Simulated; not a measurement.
# GeHO (quartet): wB97M-V, B2PLYP, RPA-PBE over a scan of the scale of all distances, cc-pVDZ, part 2 of 3

Gaussian basis; cc-pVDZ, all electrons in the functionals, frozen cores in the correlation of double hybrids and RPA. The steps go on from the part before.

### Step 9. wB97M-V, 2.421

Contents of in.yaml:

```yaml
crystal:
  periodic: [false, false, false]
  atoms:
    - {symbol: Ge, position_ang: [0.000000, -0.090885, 0.779551]}
    - {symbol: O, position_ang: [0.000000, 0.208632, -3.701614]}
    - {symbol: H, position_ang: [0.000000, 3.238189, 2.576572]}
basis:
  gaussian: {orbitals: cc-pVDZ}
magnetization: {spin_polarized: true, initial_magnetization: 3}
hamiltonian: {xc: {name: wB97M-V}}
output: {orbitals: {seedname: orbitals}}
```

On the command line:

```bash
$ dft run in.yaml --threads 1 --pin off --events-out ev --progress --plain --max-ram 2393MiB
```

What it wrote:

```text
Functional definition: wB97M-V
  name "wB97M-V"
  cite "Mardirossian & Head-Gordon, J. Chem. Phys. 144, 214110 (2016) doi:10.1063/1.4952647"
  cite "Becke, J. Chem. Phys. 107, 8554 (1997) doi:10.1063/1.475007"
  cite "Vydrov & Van Voorhis, J. Chem. Phys. 133, 244103 (2010) doi:10.1063/1.3521275"
  # Of w^i u^j: cxij and so on, Table III.
  parameter omega = 0.3/bohr
  parameter cx = 0.15
  parameter cx01 = 1.007
  parameter cx10 = 0.259
  parameter css00 = 0.443
  parameter css04 = -1.437
  parameter css10 = -4.535
  parameter css20 = -3.390
  parameter css43 = 4.278
  parameter cos00 = 1.000
  parameter cos10 = 1.358
  parameter cos20 = 2.924
  parameter cos21 = -8.812
  parameter cos60 = -1.390
  parameter cos61 = 9.142
  parameter b = 6.0
  parameter c = 0.01
  gx(w, u) = 1 - cx + cx01*u + cx10*w
  gss(w, u) = css00 + css04*u^4 + css10*w + css20*w^2 + css43*w^4*u^3
  gos(w, u) = cos00 + cos10*w + (cos20 + cos21*u)*w^2 + (cos60 + cos61*u)*w^6
  exchange = spin_sum(e_x_unif_sr(omega)*gx(b97_w, b97_u_x)) + cx*exact_x_sr(omega) + exact_x_lr(omega)
  correlation = spin_sum(e_c_pw_mod_same_spin*gss(b97_w, b97_u_same))
      + integral(e_c_pw_mod_opposite_spin*gos(b97_w_opposite, b97_u_opposite)) + vv10(b, c)
502 factors; integrals over basis functions are off by at most 2.2e-4 eV
127 factors; integrals over basis functions are off by at most 1.1e-4 eV
mean field evaluation 1: about -58559.5476 eV, gradient 2.8e1 eV
mean field evaluation 2: about -58442.3456 eV, gradient 7.7e1 eV
mean field evaluation 4: about -58552.5215 eV, gradient 4.7e1 eV
mean field evaluation 8: about -58565.1895 eV, gradient 1.7e1 eV
mean field evaluation 16: about -58567.4081 eV, gradient 1.1e-2 eV
mean field evaluation 32: about -58567.6926 eV, gradient 1.9e-2 eV
mean field evaluation 64: about -58567.4080 eV, gradient 3.3e-3 eV
mean field evaluation 96: about -58566.7299 eV, gradient 2.0e-1 eV
mean field evaluation 128: about -58566.7488 eV, gradient 9.5e-4 eV
mean field evaluation 160: about -58567.6912 eV, gradient 1.4e-1 eV
mean field evaluation 192: about -58566.7425 eV, gradient 3.2e-2 eV
mean field -58567.69311326 eV, -2152.3230233041 hartree, gradient 7.1e-6 eV, S^2 4.721077; 14 other end points of the search recorded, 0 dependent functions left out
reference -58567.69314608 eV, -2152.3230245104 hartree; 22, 19 occupied and 24, 27 virtual orbitals, 502 factors
Total energy: -58567.69314608 eV, -2152.3230245104 hartree
```

Wall time 2.1 min (1 thread of Arm Neoverse V1, shared host).

From the report: ⟨S²⟩ of the determinant 4.721 (pure quartet: 3.75). The determinant is far from a pure spin state, so its energy mixes those of several spin states (harmless only where they are near-degenerate, as at dissociation).

From 1.000: +4.512 eV.

### Step 10. B2PLYP, 0.877

Contents of in.yaml:

```yaml
crystal:
  periodic: [false, false, false]
  atoms:
    - {symbol: Ge, position_ang: [0.000000, -0.032923, 0.282390]}
    - {symbol: O, position_ang: [0.000000, 0.075576, -1.340898]}
    - {symbol: H, position_ang: [0.000000, 1.173024, 0.933355]}
basis:
  gaussian: {orbitals: cc-pVDZ}
magnetization: {spin_polarized: true, initial_magnetization: 3}
hamiltonian: {xc: {name: B2PLYP}}
correlation: {electrons: outside_noble_gas}
```

Same command.

What it wrote, cut to the lines that bear on the results:

```text
Functional definition: B2PLYP
  name "B2PLYP"
  cite "Grimme, J. Chem. Phys. 124, 034108 (2006) doi:10.1063/1.2148954"
  cite "Becke, Phys. Rev. A 38, 3098 (1988) doi:10.1103/PhysRevA.38.3098"
  cite "Lee, Yang & Parr, Phys. Rev. B 37, 785 (1988) doi:10.1103/PhysRevB.37.785"
[...]
503 factors; integrals over basis functions are off by at most 9.7e-4 eV
[...]
mean field -58559.86439163 eV, -2152.0353230908 hartree, gradient 2.4e-9 eV, S^2 3.756123; 2 other end points of the search recorded, 0 dependent functions left out
15 core orbitals not correlated: weight in the atoms' cores, before any rotation towards them, 0.957 or more for the frozen orbitals, at most 0.042 for the correlated occupied ones
reference -58559.86450407 eV, -2152.0353272227 hartree; 7, 4 occupied and 24, 27 virtual orbitals, 503 factors
second order -6.53934777 eV of doubles, -0.00000000 eV of singles
Total energy: -58561.63012796 eV, -2152.1002127041 hartree
```

Run time: 7 s. Hardware: 1 thread of Arm Neoverse V1, shared host.

From the report: ⟨S²⟩ of the determinant 3.756 (pure quartet: 3.75).

### Step 11. B2PLYP, 1.000

Contents of in.yaml:

```yaml
crystal:
  periodic: [false, false, false]
  atoms:
    - {symbol: Ge, position_ang: [0.000000, -0.037540, 0.321995]}
    - {symbol: O, position_ang: [0.000000, 0.086176, -1.528961]}
    - {symbol: H, position_ang: [0.000000, 1.337542, 1.064259]}
basis:
  gaussian: {orbitals: cc-pVDZ}
magnetization: {spin_polarized: true, initial_magnetization: 3}
hamiltonian: {xc: {name: B2PLYP}}
correlation: {electrons: outside_noble_gas}
```

The command is unchanged.

What it wrote, cut to the lines that bear on the results:

```text
Functional definition: B2PLYP
  name "B2PLYP"
  cite "Grimme, J. Chem. Phys. 124, 034108 (2006) doi:10.1063/1.2148954"
  cite "Becke, Phys. Rev. A 38, 3098 (1988) doi:10.1103/PhysRevA.38.3098"
  cite "Lee, Yang & Parr, Phys. Rev. B 37, 785 (1988) doi:10.1103/PhysRevB.37.785"
[...]
500 factors; integrals over basis functions are off by at most 1.2e-3 eV
[...]
mean field -58561.09433696 eV, -2152.0805227479 hartree, gradient 1.1e-7 eV, S^2 3.762712; 4 other end points of the search recorded, 0 dependent functions left out
15 core orbitals not correlated: weight in the atoms' cores, before any rotation towards them, 0.991 or more for the frozen orbitals, at most 0.009 for the correlated occupied ones
reference -58561.09445081 eV, -2152.0805269316 hartree; 7, 4 occupied and 24, 27 virtual orbitals, 500 factors
second order -6.83548699 eV of doubles, -0.00000000 eV of singles
Total energy: -58562.94003229 eV, -2152.1483508003 hartree
```

Wall time 8.5 s (1 thread of Arm Neoverse V1, shared host).

From the report: ⟨S²⟩ of the determinant 3.763 (pure quartet: 3.75).

### Step 12. B2PLYP, 1.142

Contents of in.yaml:

```yaml
crystal:
  periodic: [false, false, false]
  atoms:
    - {symbol: Ge, position_ang: [0.000000, -0.042871, 0.367719]}
    - {symbol: O, position_ang: [0.000000, 0.098413, -1.746073]}
    - {symbol: H, position_ang: [0.000000, 1.527473, 1.215384]}
basis:
  gaussian: {orbitals: cc-pVDZ}
magnetization: {spin_polarized: true, initial_magnetization: 3}
hamiltonian: {xc: {name: B2PLYP}}
correlation: {electrons: outside_noble_gas}
```

The command is unchanged.

What it wrote, cut to the lines that bear on the results:

```text
Functional definition: B2PLYP
  name "B2PLYP"
  cite "Grimme, J. Chem. Phys. 124, 034108 (2006) doi:10.1063/1.2148954"
  cite "Becke, Phys. Rev. A 38, 3098 (1988) doi:10.1103/PhysRevA.38.3098"
  cite "Lee, Yang & Parr, Phys. Rev. B 37, 785 (1988) doi:10.1103/PhysRevB.37.785"
[...]
502 factors; integrals over basis functions are off by at most 8.9e-4 eV
[...]
mean field -58560.52650396 eV, -2152.0596552700 hartree, gradient 4.3e-6 eV, S^2 3.793016; 2 other end points of the search recorded, 0 dependent functions left out
15 core orbitals not correlated: weight in the atoms' cores, before any rotation towards them, 0.999 or more for the frozen orbitals, at most 0.002 for the correlated occupied ones
reference -58560.52661913 eV, -2152.0596595024 hartree; 7, 4 occupied and 24, 27 virtual orbitals, 502 factors
second order -6.98970543 eV of doubles, -0.00000000 eV of singles
Total energy: -58562.41383959 eV, -2152.1290135753 hartree
```

It took 4.2 s on 1 thread of Arm Neoverse V1, shared host.

From the report: ⟨S²⟩ of the determinant 3.793 (pure quartet: 3.75).

From 1.000: +0.526 eV.

### Step 13. B2PLYP, 1.318

Contents of in.yaml:

```yaml
crystal:
  periodic: [false, false, false]
  atoms:
    - {symbol: Ge, position_ang: [0.000000, -0.049478, 0.424390]}
    - {symbol: O, position_ang: [0.000000, 0.113580, -2.015170]}
    - {symbol: H, position_ang: [0.000000, 1.762880, 1.402694]}
basis:
  gaussian: {orbitals: cc-pVDZ}
magnetization: {spin_polarized: true, initial_magnetization: 3}
hamiltonian: {xc: {name: B2PLYP}}
correlation: {electrons: outside_noble_gas}
```

Same command.

What it wrote, cut to the lines that bear on the results:

```text
Functional definition: B2PLYP
  name "B2PLYP"
  cite "Grimme, J. Chem. Phys. 124, 034108 (2006) doi:10.1063/1.2148954"
  cite "Becke, Phys. Rev. A 38, 3098 (1988) doi:10.1103/PhysRevA.38.3098"
  cite "Lee, Yang & Parr, Phys. Rev. B 37, 785 (1988) doi:10.1103/PhysRevB.37.785"
[...]
500 factors; integrals over basis functions are off by at most 1.3e-3 eV
[...]
mean field -58559.44616397 eV, -2152.0199535076 hartree, gradient 8.0e-7 eV, S^2 3.821352; 7 other end points of the search recorded, 0 dependent functions left out
15 core orbitals not correlated: weight in the atoms' cores, before any rotation towards them, 1.000 or more for the frozen orbitals, at most 0.000 for the correlated occupied ones
reference -58559.44628190 eV, -2152.0199578414 hartree; 7, 4 occupied and 24, 27 virtual orbitals, 500 factors
second order -6.26558809 eV of doubles, -0.00000000 eV of singles
Total energy: -58561.13799068 eV, -2152.0821269925 hartree
```

Run time: 6.5 s. Hardware: 1 thread of Arm Neoverse V1, shared host.

From the report: ⟨S²⟩ of the determinant 3.821 (pure quartet: 3.75).

From 1.000: +1.802 eV.

### Step 14. B2PLYP, 1.529

Contents of in.yaml:

```yaml
crystal:
  periodic: [false, false, false]
  atoms:
    - {symbol: Ge, position_ang: [0.000000, -0.057399, 0.492331]}
    - {symbol: O, position_ang: [0.000000, 0.131763, -2.337781]}
    - {symbol: H, position_ang: [0.000000, 2.045101, 1.627253]}
basis:
  gaussian: {orbitals: cc-pVDZ}
magnetization: {spin_polarized: true, initial_magnetization: 3}
hamiltonian: {xc: {name: B2PLYP}}
correlation: {electrons: outside_noble_gas}
```

Same command.

What it wrote, cut to the lines that bear on the results:

```text
Functional definition: B2PLYP
  name "B2PLYP"
  cite "Grimme, J. Chem. Phys. 124, 034108 (2006) doi:10.1063/1.2148954"
  cite "Becke, Phys. Rev. A 38, 3098 (1988) doi:10.1103/PhysRevA.38.3098"
  cite "Lee, Yang & Parr, Phys. Rev. B 37, 785 (1988) doi:10.1103/PhysRevB.37.785"
[...]
502 factors; integrals over basis functions are off by at most 1.1e-3 eV
[...]
mean field -58558.50444652 eV, -2151.9853460297 hartree, gradient 3.1e-6 eV, S^2 3.936886; 12 other end points of the search recorded, 0 dependent functions left out
15 core orbitals not correlated: weight in the atoms' cores, before any rotation towards them, 1.000 or more for the frozen orbitals, at most 0.000 for the correlated occupied ones
reference -58558.50456929 eV, -2151.9853505413 hartree; 7, 4 occupied and 24, 27 virtual orbitals, 502 factors
second order -5.50549950 eV of doubles, -0.00000000 eV of singles
Total energy: -58559.99105415 eV, -2152.0399778525 hartree
```

It took 12 s on 1 thread of Arm Neoverse V1, shared host.

From the report: ⟨S²⟩ of the determinant 3.937 (pure quartet: 3.75).

From 1.000: +2.949 eV.

### Step 15. B2PLYP, 1.762

Contents of in.yaml:

```yaml
crystal:
  periodic: [false, false, false]
  atoms:
    - {symbol: Ge, position_ang: [0.000000, -0.066146, 0.567356]}
    - {symbol: O, position_ang: [0.000000, 0.151842, -2.694029]}
    - {symbol: H, position_ang: [0.000000, 2.356749, 1.875225]}
basis:
  gaussian: {orbitals: cc-pVDZ}
magnetization: {spin_polarized: true, initial_magnetization: 3}
hamiltonian: {xc: {name: B2PLYP}}
correlation: {electrons: outside_noble_gas}
```

Launched as before.

What it wrote, cut to the lines that bear on the results:

```text
Functional definition: B2PLYP
  name "B2PLYP"
  cite "Grimme, J. Chem. Phys. 124, 034108 (2006) doi:10.1063/1.2148954"
  cite "Becke, Phys. Rev. A 38, 3098 (1988) doi:10.1103/PhysRevA.38.3098"
  cite "Lee, Yang & Parr, Phys. Rev. B 37, 785 (1988) doi:10.1103/PhysRevB.37.785"
[...]
504 factors; integrals over basis functions are off by at most 6.8e-4 eV
[...]
mean field -58557.94469744 eV, -2151.9647756304 hartree, gradient 1.0e-6 eV, S^2 4.369443; 9 other end points of the search recorded, 0 dependent functions left out
15 core orbitals not correlated: weight in the atoms' cores, before any rotation towards them, 1.000 or more for the frozen orbitals, at most 0.000 for the correlated occupied ones
reference -58557.94482765 eV, -2151.9647804156 hartree; 7, 4 occupied and 24, 27 virtual orbitals, 504 factors
second order -4.97434968 eV of doubles, -0.00000000 eV of singles
Total energy: -58559.28790207 eV, -2152.0141374900 hartree
```

Run time: 12 s. Hardware: 1 thread of Arm Neoverse V1, shared host.

From the report: ⟨S²⟩ of the determinant 4.369 (pure quartet: 3.75). The determinant is far from a pure spin state, so its energy mixes those of several spin states (harmless only where they are near-degenerate, as at dissociation).

From 1.000: +3.652 eV.

### Step 16. B2PLYP, 2.017

Contents of in.yaml:

```yaml
crystal:
  periodic: [false, false, false]
  atoms:
    - {symbol: Ge, position_ang: [0.000000, -0.075719, 0.649465]}
    - {symbol: O, position_ang: [0.000000, 0.173817, -3.083914]}
    - {symbol: H, position_ang: [0.000000, 2.697822, 2.146611]}
basis:
  gaussian: {orbitals: cc-pVDZ}
magnetization: {spin_polarized: true, initial_magnetization: 3}
hamiltonian: {xc: {name: B2PLYP}}
correlation: {electrons: outside_noble_gas}
```

Same command.

What it wrote, cut to the lines that bear on the results:

```text
Functional definition: B2PLYP
  name "B2PLYP"
  cite "Grimme, J. Chem. Phys. 124, 034108 (2006) doi:10.1063/1.2148954"
  cite "Becke, Phys. Rev. A 38, 3098 (1988) doi:10.1103/PhysRevA.38.3098"
  cite "Lee, Yang & Parr, Phys. Rev. B 37, 785 (1988) doi:10.1103/PhysRevB.37.785"
[...]
503 factors; integrals over basis functions are off by at most 2.1e-4 eV
[...]
mean field -58557.62553433 eV, -2151.9530466024 hartree, gradient 1.2e-7 eV, S^2 4.596491; 12 other end points of the search recorded, 0 dependent functions left out
15 core orbitals not correlated: weight in the atoms' cores, before any rotation towards them, 1.000 or more for the frozen orbitals, at most 0.000 for the correlated occupied ones
reference -58557.62567785 eV, -2151.9530518765 hartree; 7, 4 occupied and 24, 27 virtual orbitals, 503 factors
second order -4.75367665 eV of doubles, -0.00000000 eV of singles
Total energy: -58558.90917054 eV, -2152.0002193631 hartree
```

It took 21 s on 1 thread of Arm Neoverse V1, shared host.

From the report: ⟨S²⟩ of the determinant 4.596 (pure quartet: 3.75). The determinant is far from a pure spin state, so its energy mixes those of several spin states (harmless only where they are near-degenerate, as at dissociation).

From 1.000: +4.031 eV.

### Step 17. B2PLYP, 2.421

Contents of in.yaml:

```yaml
crystal:
  periodic: [false, false, false]
  atoms:
    - {symbol: Ge, position_ang: [0.000000, -0.090885, 0.779551]}
    - {symbol: O, position_ang: [0.000000, 0.208632, -3.701614]}
    - {symbol: H, position_ang: [0.000000, 3.238189, 2.576572]}
basis:
  gaussian: {orbitals: cc-pVDZ}
magnetization: {spin_polarized: true, initial_magnetization: 3}
hamiltonian: {xc: {name: B2PLYP}}
correlation: {electrons: outside_noble_gas}
```

The command is unchanged.

What it wrote, cut to the lines that bear on the results:

```text
Functional definition: B2PLYP
  name "B2PLYP"
  cite "Grimme, J. Chem. Phys. 124, 034108 (2006) doi:10.1063/1.2148954"
  cite "Becke, Phys. Rev. A 38, 3098 (1988) doi:10.1103/PhysRevA.38.3098"
  cite "Lee, Yang & Parr, Phys. Rev. B 37, 785 (1988) doi:10.1103/PhysRevB.37.785"
[...]
502 factors; integrals over basis functions are off by at most 2.2e-4 eV
[...]
mean field -58557.42770467 eV, -2151.9457764966 hartree, gradient 5.0e-9 eV, S^2 4.722386; 16 other end points of the search recorded, 0 dependent functions left out
15 core orbitals not correlated: weight in the atoms' cores, before any rotation towards them, 1.000 or more for the frozen orbitals, at most 0.000 for the correlated occupied ones
reference -58557.42786152 eV, -2151.9457822608 hartree; 7, 4 occupied and 24, 27 virtual orbitals, 502 factors
second order -4.64793469 eV of doubles, -0.00000000 eV of singles
Total energy: -58558.68280389 eV, -2151.9919005421 hartree
```

Wall time 38 s (1 thread of Arm Neoverse V1, shared host).

From the report: ⟨S²⟩ of the determinant 4.722 (pure quartet: 3.75). The determinant is far from a pure spin state, so its energy mixes those of several spin states (harmless only where they are near-degenerate, as at dissociation).

From 1.000: +4.257 eV.

### Step 18. RPA-PBE, 0.877

Contents of in.yaml:

```yaml
crystal:
  periodic: [false, false, false]
  atoms:
    - {symbol: Ge, position_ang: [0.000000, -0.032923, 0.282390]}
    - {symbol: O, position_ang: [0.000000, 0.075576, -1.340898]}
    - {symbol: H, position_ang: [0.000000, 1.173024, 0.933355]}
basis:
  gaussian: {orbitals: cc-pVDZ}
magnetization: {spin_polarized: true, initial_magnetization: 3}
hamiltonian: {xc: {name: PBE}}
correlation: {method: rpa, electrons: outside_noble_gas}
```

Launched as before.

What it wrote, cut to the lines that bear on the results:

```text
Functional definition: PBE
  name "PBE"
  cite "Perdew, Burke & Ernzerhof, Phys. Rev. Lett. 77, 3865 (1996) doi:10.1103/PhysRevLett.77.3865"
  parent pbe
[...]
503 factors; integrals over basis functions are off by at most 9.7e-4 eV
[...]
mean field -58563.86243695 eV, -2152.1822485462 hartree, gradient 2.7e-8 eV, S^2 3.752268; 7 other end points of the search recorded, 0 dependent functions left out
15 core orbitals not correlated: weight in the atoms' cores, before any rotation towards them, 0.939 or more for the frozen orbitals, at most 0.059 for the correlated occupied ones
reference -58520.62314480 eV, -2150.5932338685 hartree; 7, 4 occupied and 24, 27 virtual orbitals, 503 factors
Total energy: -58530.48715760 eV, -2150.9557296527 hartree
```

It took 8 s on 1 thread of Arm Neoverse V1, shared host.

From the report: ⟨S²⟩ of the determinant 3.752 (pure quartet: 3.75).

### Step 19. RPA-PBE, 1.000

Contents of in.yaml:

```yaml
crystal:
  periodic: [false, false, false]
  atoms:
    - {symbol: Ge, position_ang: [0.000000, -0.037540, 0.321995]}
    - {symbol: O, position_ang: [0.000000, 0.086176, -1.528961]}
    - {symbol: H, position_ang: [0.000000, 1.337542, 1.064259]}
basis:
  gaussian: {orbitals: cc-pVDZ}
magnetization: {spin_polarized: true, initial_magnetization: 3}
hamiltonian: {xc: {name: PBE}}
correlation: {method: rpa, electrons: outside_noble_gas}
```

The command is unchanged.

What it wrote, cut to the lines that bear on the results:

```text
Functional definition: PBE
  name "PBE"
  cite "Perdew, Burke & Ernzerhof, Phys. Rev. Lett. 77, 3865 (1996) doi:10.1103/PhysRevLett.77.3865"
  parent pbe
[...]
500 factors; integrals over basis functions are off by at most 1.2e-3 eV
[...]
mean field -58565.28189881 eV, -2152.2344128075 hartree, gradient 1.6e-7 eV, S^2 3.753403; 6 other end points of the search recorded, 0 dependent functions left out
15 core orbitals not correlated: weight in the atoms' cores, before any rotation towards them, 0.986 or more for the frozen orbitals, at most 0.013 for the correlated occupied ones
reference -58521.76013001 eV, -2150.6350173040 hartree; 7, 4 occupied and 24, 27 virtual orbitals, 500 factors
Total energy: -58531.96758542 eV, -2151.0101343717 hartree
```

Run time: 6.5 s. Hardware: 1 thread of Arm Neoverse V1, shared host.

From the report: ⟨S²⟩ of the determinant 3.753 (pure quartet: 3.75).

### Step 20. RPA-PBE, 1.142

Contents of in.yaml:

```yaml
crystal:
  periodic: [false, false, false]
  atoms:
    - {symbol: Ge, position_ang: [0.000000, -0.042871, 0.367719]}
    - {symbol: O, position_ang: [0.000000, 0.098413, -1.746073]}
    - {symbol: H, position_ang: [0.000000, 1.527473, 1.215384]}
basis:
  gaussian: {orbitals: cc-pVDZ}
magnetization: {spin_polarized: true, initial_magnetization: 3}
hamiltonian: {xc: {name: PBE}}
correlation: {method: rpa, electrons: outside_noble_gas}
```

Same command.

What it wrote, cut to the lines that bear on the results:

```text
Functional definition: PBE
  name "PBE"
  cite "Perdew, Burke & Ernzerhof, Phys. Rev. Lett. 77, 3865 (1996) doi:10.1103/PhysRevLett.77.3865"
  parent pbe
[...]
502 factors; integrals over basis functions are off by at most 8.9e-4 eV
[...]
mean field -58564.94531559 eV, -2152.2220436023 hartree, gradient 6.8e-6 eV, S^2 3.756423; 6 other end points of the search recorded, 0 dependent functions left out
15 core orbitals not correlated: weight in the atoms' cores, before any rotation towards them, 0.998 or more for the frozen orbitals, at most 0.002 for the correlated occupied ones
reference -58520.83457584 eV, -2150.6010038158 hartree; 7, 4 occupied and 24, 27 virtual orbitals, 502 factors
Total energy: -58531.63704140 eV, -2150.9979871027 hartree
```

Run time: 5.5 s. Hardware: 1 thread of Arm Neoverse V1, shared host.

From the report: ⟨S²⟩ of the determinant 3.756 (pure quartet: 3.75).

From 1.000: +0.331 eV.

### Step 21. RPA-PBE, 1.318

Contents of in.yaml:

```yaml
crystal:
  periodic: [false, false, false]
  atoms:
    - {symbol: Ge, position_ang: [0.000000, -0.049478, 0.424390]}
    - {symbol: O, position_ang: [0.000000, 0.113580, -2.015170]}
    - {symbol: H, position_ang: [0.000000, 1.762880, 1.402694]}
basis:
  gaussian: {orbitals: cc-pVDZ}
magnetization: {spin_polarized: true, initial_magnetization: 3}
hamiltonian: {xc: {name: PBE}}
correlation: {method: rpa, electrons: outside_noble_gas}
```

Same command.

What it wrote, cut to the lines that bear on the results:

```text
Functional definition: PBE
  name "PBE"
  cite "Perdew, Burke & Ernzerhof, Phys. Rev. Lett. 77, 3865 (1996) doi:10.1103/PhysRevLett.77.3865"
  parent pbe
[...]
500 factors; integrals over basis functions are off by at most 1.3e-3 eV
[...]
mean field -58563.85532809 eV, -2152.1819873003 hartree, gradient 2.6e-6 eV, S^2 3.764605; 12 other end points of the search recorded, 0 dependent functions left out
15 core orbitals not correlated: weight in the atoms' cores, before any rotation towards them, 0.999 or more for the frozen orbitals, at most 0.000 for the correlated occupied ones
reference -58519.28853507 eV, -2150.5441878654 hartree; 7, 4 occupied and 24, 27 virtual orbitals, 500 factors
Total energy: -58530.68178568 eV, -2150.9628821027 hartree
```

It took 10 s on 1 thread of Arm Neoverse V1, shared host.

From the report: ⟨S²⟩ of the determinant 3.765 (pure quartet: 3.75).

From 1.000: +1.286 eV.

[end of part 2 of 3]
